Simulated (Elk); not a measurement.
A run of Elk 11.2.3 (patched build):

elk.in

```
tasks
  2

xctype
  3

rgkmax
  8.0

gmaxvr
  14.0

lmaxapw
  9

lmaxo
  8

nrmtscf
  1.5

nempty
  8

epspot
  1e-06

epsengy
  1e-05

maxscl
  120

stype
  3

swidth
  0.001837466

epsforce
  0.002

maxatpstp
  30

tforce
  .true.

maxlatvstp
  8

sppath
  './'

avec
  6.01712624157 0.00000000000 0.00000000000
  -3.00856312085 5.21098418302 0.00000000000
  0.00000000000 0.00000000000 61.10353825484

atoms
  2
  'Mo.in'
  2
  0.0000000000 0.0000000000 0.2319496766   0.000 0.000 0.000
  0.0000000000 0.0000000000 0.7680503234   0.000 0.000 0.000
  'S.in'
  2
  0.3333333300 0.6666666600 0.2799269210   0.000 0.000 0.000
  0.3333333300 0.6666666600 0.7200730790   0.000 0.000 0.000

ngridk
  7 7 1
```

Contents of Mo.in:

```
 'Mo'                                       : spsymb
 'molybdenum'                               : spname
  -42.0000                                  : spzn
   174887.9214                              : spmass
  0.308607E-06    2.1800    48.6428    600    : rminsp, rmt, rmaxsp, nrmt
  15                                        : nstsp
   1   0   1   2.00000  T                   : nsp, lsp, ksp, occsp, spcore
   2   0   1   2.00000  T
   2   1   1   2.00000  T
   2   1   2   4.00000  T
   3   0   1   2.00000  T
   3   1   1   2.00000  T
   3   1   2   4.00000  T
   3   2   2   4.00000  T
   3   2   3   6.00000  T
   4   0   1   2.00000  F
   4   1   1   2.00000  F
   4   1   2   4.00000  F
   4   2   2   3.00000  F
   4   2   3   2.00000  F
   5   0   1   1.00000  F
   1                                        : apword
    0.1500   0  F                           : apwe0, apwdm, apwve
   0                                        : nlx
   6                                        : nlorb
   0   2                                    : lorbl, lorbord
    0.1500   0  F                           : lorbe0, lorbdm, lorbve
    0.1500   1  F
   1   2                                    : lorbl, lorbord
    0.1500   0  F                           : lorbe0, lorbdm, lorbve
    0.1500   1  F
   2   2                                    : lorbl, lorbord
    0.1500   0  F                           : lorbe0, lorbdm, lorbve
    0.1500   1  F
   0   2                                    : lorbl, lorbord
    0.1500   0  F                           : lorbe0, lorbdm, lorbve
   -2.3643   0  T
   1   2                                    : lorbl, lorbord
    0.1500   0  F                           : lorbe0, lorbdm, lorbve
   -1.3863   0  T
   2   2                                    : lorbl, lorbord
    0.1500   0  F                           : lorbe0, lorbdm, lorbve
   -0.1404   0  T
```

File S.in:

```
 'S'                                        : spsymb
 'sulphur'                                  : spname
  -16.0000                                  : spzn
   58450.91931                              : spmass
  0.500000E-06    1.8400    35.5775    400    : rminsp, rmt, rmaxsp, nrmt
   7                                        : nstsp
   1   0   1   2.00000  T                   : nsp, lsp, ksp, occsp, spcore
   2   0   1   2.00000  T
   2   1   1   2.00000  T
   2   1   2   4.00000  T
   3   0   1   2.00000  F
   3   1   1   2.00000  F
   3   1   2   2.00000  F
   1                                        : apword
    0.1500   0  F                           : apwe0, apwdm, apwve
   0                                        : nlx
  4    : nlorb
   0   2                                    : lorbl, lorbord
    0.1500   0  F                           : lorbe0, lorbdm, lorbve
    0.1500   1  F
   1   2                                    : lorbl, lorbord
    0.1500   0  F                           : lorbe0, lorbdm, lorbve
    0.1500   1  F
   0   2                                    : lorbl, lorbord
    0.1500   0  F                           : lorbe0, lorbdm, lorbve
   -0.6346   0  T
   2   2
    0.3000   0  F
    0.3000   1  F
```

Potentials or basis: APW+lo.

Launch:

```bash
$ OMP_NUM_THREADS=8 elk
```

Hardware: 8 threads of Arm Neoverse V2, on a shared host.

Problem. How long does it take, and how much memory?

Solution. It took 28 min on 8 threads of Arm Neoverse V2, with other jobs on the host, peak memory 2.4 GiB. Counts: scf iterations 17, k points 12, basis 2099.
